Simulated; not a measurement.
The system is Cu2IBr.

```
I Br Cu
1.0
     1.96853    1.13653    6.38762
    -1.96853    1.13653    6.38762
     0.00000   -2.27306    6.38762
I Br Cu
1 1 2
Direct
  0.00000 0.00000 0.00000
  0.50000 0.50000 0.50000
  0.24903 0.24903 0.24903
  0.75097 0.75097 0.75097
```

The cell comes from a database or a generator and needn't be the stable form of this composition.

```yaml
Program: an electronic-structure code
Task: relaxation of cell and atoms
Functional: PBEsol
Dispersion: D3(BJ)-ATM
Potentials_or_basis: built-in PAW
Cutoff: "420 eV (not typed: the program's choice for these potentials)"
k_mesh: 8 × 8 × 8
Occupations: fermi-dirac, width 0.05 eV
Spin: no spin polarisation
```

At the start: volume 21.44 Å³/atom.

Task: How do energy, volume and symmetry change on relaxing?

Result: It ends after 6 steps and the volume is 19.33 Å³/atom (-9.8 %); space group R-3m (No. 166, to 0.05 Å).

The path:
```csv
step,energy change (eV),largest force (eV/Å),volume (Å³)
1,0.0000,0.0115,85.75
2,-0.1356,0.2062,74.67
3,-0.1636,0.0482,78.03
4,-0.1657,0.0272,77.45
5,-0.1660,0.0009,77.31
6,-0.1623,0.0008,77.31
```

Final structure:
```
I Br Cu
1.0
     1.90764    1.10138    6.13231
    -1.90764    1.10138    6.13231
     0.00000   -2.20275    6.13231
I Br Cu
1 1 2
Direct
  0.00000 0.00000 0.00000
  0.50000 0.50000 0.50000
  0.24704 0.24704 0.24704
  0.75296 0.75296 0.75296
```

Caveat: the plane-wave basis is chosen anew once the cell has moved, so the energies of steps on either side of that aren't comparable; the run has no spin polarisation; pairwise dispersion overbinds metals, which lowers pressure and volume; the PAW data sets come from PBE, with cores solved anew for the run's functional, which leaves a small shift of forces and pressure.

Run time: the run behind this (4 atoms in its input) took 2.2 min of wall time on 2 threads of AMD EPYC 7571, with a peak memory of 0.55 GiB. Launch command: `dft run input.yaml --threads 2 --pin off --max-ram 5632MiB --backend cpu --events-out ev --progress --plain --runs-dir out`. The host was shared, and the program was a development build.
